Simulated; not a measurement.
Input of a run:

The input input.yaml:

```yaml
crystal:
  lattice:
    - [3.8840129109, 0.0, 0.0]
    - [-1.9420064555, 3.3636538495, 0.0]
    - [0.0, 0.0, 6.76957965]
  atoms:
    - { symbol: Hf, position: [0.0, 0.0, 0.98176568] }
    - { symbol: Te, position: [0.6666666667, 0.3333333333, 0.250715] }
    - { symbol: Se, position: [0.3333333333, 0.6666666667, 0.76751931] }
hamiltonian:
  xc: pbesol
  pseudopotentials: { kind: paw }
kpoints:
  mp_grid: { grid: [8, 8, 4] }
scf:
  occupations: { method: fermi_dirac, width: 0.05 }
output:
  forces: true
  stress: true
  eigenvalues: true
relax:
  f_tol: 0.01
  max_steps: 40
  cell: { stress_tol: 0.05 }
```

Potentials or basis: built-in PAW.

Run with:

```bash
$ dft run input.yaml --threads 2 --pin off --max-ram 5632MiB --backend cpu --events-out ev --progress --plain --runs-dir out
```

**Question.** Predict the relaxed cell.

**Answer.** a = 3.785 Å, b = 3.785 Å, c = 6.490 Å, α = 90.00°, β = 90.00°, γ = 120.00°.

**Question.** Estimate the relaxed volume.

**Answer.** 26.83 Å³/atom.

**Question.** Estimate the band gap on the k mesh.

**Answer.** None (metal or under the smearing width).

The path:
```tsv
step	energy change (eV)	largest force (eV/Å)	volume (Å³)
1	0.0000	0.0962	88.44
2	-0.0188	0.2453	78.75
3	-0.0474	0.1093	81.28
4	-0.0505	0.0355	81.35
5	-0.0513	0.0120	80.65
6	-0.0513	0.0026	80.50
7	-0.0501	0.0029	80.50
```

Caveat: the plane-wave basis is chosen anew once the cell has moved, so the energies of steps on either side of that aren't comparable; this functional lacks dispersion, which binds the layers, so the pressure and a relaxed spacing across them are unreliable; the PAW data sets come from PBE, with cores solved anew for the run's functional, which leaves a small shift of forces and pressure. The run has no spin-orbit coupling, so splittings on Hf, Te are missing.

Timing: the PBEsol cell relaxation behind this (3 atoms in its input) took 41 s on 2 threads of Arm Neoverse V2, with a peak memory of 0.43 GiB. The host was shared, so the time is rough. The program was a development build.
